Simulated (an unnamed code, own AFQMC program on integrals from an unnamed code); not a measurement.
# GaBGeH (doublet): AFQMC on the coupled-cluster ladder at distance Ga3–H4 = 2.452 Å, cc-pVDZ, part 2 of 2

unnamed code, Gaussian basis, and an in-house AFQMC program on its integrals; all values are calculated; cc-pVDZ, frozen cores. Earlier steps stand in the parts before.

### Step 9. CCSDT(Q) on UHF

The input, in.yaml:

```yaml
crystal:
  periodic: [false, false, false]
  atoms:
    - {symbol: B, position_ang: [0.000000, -1.373024, 0.102265]}
    - {symbol: Ge, position_ang: [0.000000, 0.128365, 1.256623]}
    - {symbol: Ga, position_ang: [0.000000, 0.062878, -1.274687]}
    - {symbol: H, position_ang: [0.000000, 1.126304, -3.484082]}
basis:
  gaussian: {orbitals: cc-pVDZ}
magnetization: {spin_polarized: true, initial_magnetization: 1}
correlation: {method: ccsdt_q, electrons: outside_noble_gas}
```

On the command line:

```
> dft run in.yaml --threads 1 --pin off --events-out ev --progress --plain --max-ram 1382MiB
```

Log (excerpt; [...] marks lines left out):

```text
Functional definition: HF
  name "HF"
  cite "Fock, Z. Phys. 61, 126 (1930) doi:10.1007/BF01340294"
  parent pbe
[...]
1445 factors; integrals over basis functions are off by at most 2.0e-7 eV
[...]
mean field -109488.55054133 eV, -4023.6300183887 hartree, gradient 5.6e-6 eV, S^2 1.611186; 30 other end points of the search recorded, 0 dependent functions left out
determinant -109488.55054133 eV, -4023.6300183887 hartree, with singles and doubles -109494.91940154 eV, -4023.8640696845 hartree
determinant -109488.48282751 eV, -4023.6275299518 hartree, with singles and doubles -109494.93167976 eV, -4023.8645209010 hartree
determinant -109488.25172665 eV, -4023.6190371519 hartree, with singles and doubles -109494.28129451 eV, -4023.8406196839 hartree
determinant -109488.20382151 eV, -4023.6172766706 hartree, with singles and doubles -109494.30131432 eV, -4023.8413553982 hartree
[...]
determinant -109485.07901679 eV, -4023.5024422152 hartree, with singles and doubles -109490.44064514 eV, -4023.6994784228 hartree
determinant -109488.55054133 eV, -4023.6300183887 hartree, with singles and doubles -109495.00735975 eV, -4023.8673020890 hartree
determinant -109488.48282751 eV, -4023.6275299518 hartree, with singles and doubles -109495.01330834 eV, -4023.8675206959 hartree
29 core orbitals not correlated: weight in the atoms' cores, before any rotation towards them, 0.998 or more for the frozen orbitals, at most 0.002 for the correlated occupied ones
reference -109488.48282751 eV, -4023.6275299518 hartree; 6, 5 occupied and 38, 39 virtual orbitals, 1445 factors
second order -5.28028118 eV of doubles, -0.00000000 eV of singles
cycle   1  -5.63960653 eV  change   -3.6e-1 eV  update   1.4e-1
[...]
cycle  31  -7.16158351 eV  change    4.5e-7 eV  update   4.0e-7
perturbative correction -0.07282741 eV, -0.0026763581 hartree
Total energy: -109495.71723843 eV, -4023.8933896495 hartree
```

It took 89 s on 1 thread of AMD EPYC 9R45 (Zen 5), shared host; peak memory 0.54 GiB.

From the report: ⟨S²⟩ of the determinant 1.555 (pure doublet: 0.75); correlation -7.2344 eV; T1 0.109; largest double amplitude 0.19. The determinant of CCSDT(Q) (⟨S²⟩ 1.56) is far from a pure spin state, so its energy mixes those of several spin states; high orders of coupled cluster remove much of that, low ones don't.

### Step 10. Phaseless AFQMC, CISD trial on UHF

It reads the integrals that the CCSD(T) run on this determinant wrote.

On the command line:

```
> afqmc ham --method phaseless --trial cisd --walkers 60 --populations 1 --least-time 40 --time-step 0.005 --steps-per-block 50 --equilibration-blocks 40 --max-blocks 300 --target-error 0.0008 --factor-cut 1e-05 --start spin_pure --seed 4900 --release-times 0.24,0.51,0.99,1.62,2.4 --release-step 0.03 --release-every 4 --taylor-order 6
```

Log:

```text
orbitals 44  electrons 6 5  factors 372 of 827
reference energy -4023.62752467 Eh
CCSD correlation -0.23998991 Eh in 21 cycles, weight of the determinant in the CISD state 0.6501
energy of the start -4023.813253 Eh
 block  time / (1/Eh)  mean weight  energy / Eh
     1     0.250  0.9994  -4023.829178
     2     0.500  0.9999  -4023.842639
     3     0.750  0.9997  -4023.852584
     4     1.000  0.9992  -4023.859272
     5     1.250  1.0008  -4023.873284
     6     1.500  1.0013  -4023.877756
     7     1.750  0.9999  -4023.884709
     8     2.000  1.0004  -4023.886768
     9     2.250  0.9994  -4023.881076
    10     2.500  1.0019  -4023.888193
    17     4.250  0.9992  -4023.876062
    25     6.250  1.0012  -4023.920519
    33     8.250  0.9987  -4023.900656
    41    10.250  1.0000  -4023.896772
    49    12.250  0.9969  -4023.921279
    57    14.250  0.9988  -4023.923568
    65    16.250  0.9996  -4023.887116
    73    18.250  1.0002  -4023.876900
    81    20.250  1.0000  -4023.917210
    89    22.250  0.9998  -4023.884208
    97    24.250  0.9987  -4023.900963
   105    26.250  1.0014  -4023.887953
   113    28.250  0.9999  -4023.894051
   121    30.250  0.9984  -4023.889833
   129    32.250  0.9999  -4023.884785
   137    34.250  0.9991  -4023.874827
   145    36.250  0.9989  -4023.886612
   153    38.250  1.0005  -4023.885267
   161    40.250  0.9992  -4023.892101
   169    42.250  0.9997  -4023.902687
   177    44.250  0.9993  -4023.897692
   185    46.250  1.0000  -4023.882161
   193    48.250  0.9988  -4023.891567
   201    50.250  0.9982  -4023.886529
   209    52.250  0.9842  -4023.906862
   217    54.250  1.0010  -4023.891178
   225    56.250  1.0009  -4023.886397
   233    58.250  0.9994  -4023.914388
   241    60.250  1.0010  -4023.894718
   249    62.250  1.0010  -4023.885295
   257    64.250  1.0005  -4023.886631
   265    66.250  1.0011  -4023.881364
   273    68.250  0.9995  -4023.883492
   281    70.250  1.0008  -4023.879341
   289    72.250  0.9971  -4023.879773
   297    74.250  1.0015  -4023.883591
   305    76.250  0.9994  -4023.877368
   313    78.250  1.0041  -4023.873387
   321    80.250  1.0012  -4023.882239
   329    82.250  1.0016  -4023.893566
   337    84.250  0.9998  -4023.882407
blocks merged  error / Eh  count
     1  0.000607  300
     2  0.000782  150
     4  0.000961  75
     8  0.001184  37
    16  0.001099  18
    32  0.001171  9
released: time / (1/Eh)  energy / Eh  error  mean overlap
  0.24  -4023.890050  0.001451  0.9886
  0.51  -4023.890324  0.001433  0.9892
  0.99  -4023.890061  0.001649  0.9913
  1.62  -4023.892533  0.001991  0.9861
  2.40  -4023.891069  0.002234  1.0127
energy -4023.890354 +/- 0.001184 Eh
```

Hardware: 1 thread of AMD EPYC 9R45 (Zen 5), shared host.

Energy -109495.6346 ± 0.0322 eV. Caveats: constraint bias not in the error.

### Step 11. Phaseless AFQMC, single-determinant trial on UHF

It reads the integrals that the CCSD(T) run on this determinant wrote.

On the command line:

```
> afqmc ham --method phaseless --trial hf --walkers 120 --populations 1 --least-time 40 --time-step 0.005 --steps-per-block 20 --equilibration-blocks 160 --max-blocks 600 --target-error 0.0024000000000000002 --factor-cut 1e-05 --start spin_pure --seed 4969 --taylor-order 6
```

Log:

```text
orbitals 44  electrons 6 5  factors 372 of 827
reference energy -4023.62752467 Eh
CCSD correlation -0.23998991 Eh in 21 cycles, weight of the determinant in the CISD state 0.6501
energy of the start -4023.642790 Eh
 block  time / (1/Eh)  mean weight  energy / Eh
     1     0.100  1.0010  -4023.675202
     2     0.200  0.9995  -4023.704155
     3     0.300  1.0012  -4023.725978
     4     0.400  1.0020  -4023.740557
     5     0.500  1.0019  -4023.758032
     6     0.600  1.0013  -4023.771222
     7     0.700  0.9994  -4023.781839
     8     0.800  0.9997  -4023.792314
     9     0.900  1.0006  -4023.799863
    10     1.000  1.0014  -4023.819814
    16     1.600  1.0007  -4023.854437
    31     3.100  0.9988  -4023.878963
    46     4.600  1.0004  -4023.877850
    61     6.100  0.9996  -4023.885112
    76     7.600  0.9994  -4023.866643
    91     9.100  0.9991  -4023.880507
   106    10.600  1.0011  -4023.905311
   121    12.100  0.9994  -4023.893738
   136    13.600  0.9990  -4023.895195
   151    15.100  1.0007  -4023.891416
   166    16.600  0.9999  -4023.890641
   181    18.100  0.9968  -4023.917432
   196    19.600  1.0006  -4023.881553
   211    21.100  1.0009  -4023.884405
   226    22.600  0.9983  -4023.882591
   241    24.100  0.9977  -4023.881751
   256    25.600  1.0007  -4023.870577
   271    27.100  1.0013  -4023.864559
   286    28.600  0.9999  -4023.879140
   301    30.100  1.0019  -4023.867317
   316    31.600  0.9990  -4023.854245
   331    33.100  0.9988  -4023.896438
   346    34.600  0.9998  -4023.891204
   361    36.100  1.0013  -4023.890997
   376    37.600  0.9996  -4023.893618
   391    39.100  1.0009  -4023.902453
   406    40.600  0.9989  -4023.886059
   421    42.100  1.0007  -4023.928325
   436    43.600  0.9988  -4023.879504
   451    45.100  1.0001  -4023.850911
   466    46.600  0.9987  -4023.900629
   481    48.100  1.0002  -4023.893577
   496    49.600  1.0001  -4023.879157
   511    51.100  0.9990  -4023.857897
   526    52.600  0.9996  -4023.894022
   541    54.100  1.0007  -4023.891100
   556    55.600  0.9999  -4023.871116
   571    57.100  1.0017  -4023.867213
   586    58.600  1.0012  -4023.869622
   601    60.100  0.9994  -4023.873775
   616    61.600  1.0016  -4023.878894
blocks merged  error / Eh  count
     1  0.000850  460
     2  0.001145  230
     4  0.001509  115
     8  0.001972  57
    16  0.002349  28
    32  0.003035  14
energy -4023.887618 +/- 0.002349 Eh
```

Energy -109495.5602 ± 0.0639 eV. Caveats: constraint bias not in the error. The error still grows with block length (0.0537 to 0.0826 eV), so the bar may be too small.

### Step 12. All levels side by side

On the UHF determinant, counted from CCSDT(Q) (a yardstick, not exact):

| level | energy (eV) | from CCSDT(Q) (kJ/mol) | statistical error (kJ/mol) |
| --- | --- | --- | --- |
| HF | -109488.4827 | +698.0 |  |
| MP2 | -109493.7629 | +188.6 |  |
| CCSD | -109495.0132 | +67.9 |  |
| CCSD(T) | -109495.5440 | +16.7 |  |
| CCSDT(Q) | -109495.7172 | 0.0 |  |
| Phaseless AFQMC, CISD trial, step 0.005, 60 walkers | -109495.6346 | +8.0 | 3.1 |
| Phaseless AFQMC, single-determinant trial, step 0.005, 120 walkers | -109495.5602 | +15.2 | 6.2 |

The functionals' totals stand on their own zeros and serve differences with other points: PBE -109564.792 eV; r2SCAN -109580.979 eV; PBE0 -109567.021 eV; B3LYP -109584.725 eV; wB97M-V -109575.432 eV; B2PLYP -109558.370 eV.

### Step 13. Summary of results

This closing draws on all 2 parts.

```
                                                      quantity               value
                                  CCSD(T) on UHF from CCSDT(Q)        +16.7 kJ/mol
              Phaseless AFQMC, CISD trial on UHF from CCSDT(Q)   +8.0 ± 3.1 kJ/mol
Phaseless AFQMC, single-determinant trial on UHF from CCSDT(Q)  +15.2 ± 6.2 kJ/mol
```

**Reading.** On UHF the phaseless walk with the CISD trial lies +8.0 kJ/mol from CCSDT(Q), within three error bars. Error bars are statistical and leave out the constraint, the time step and what remains of the start.
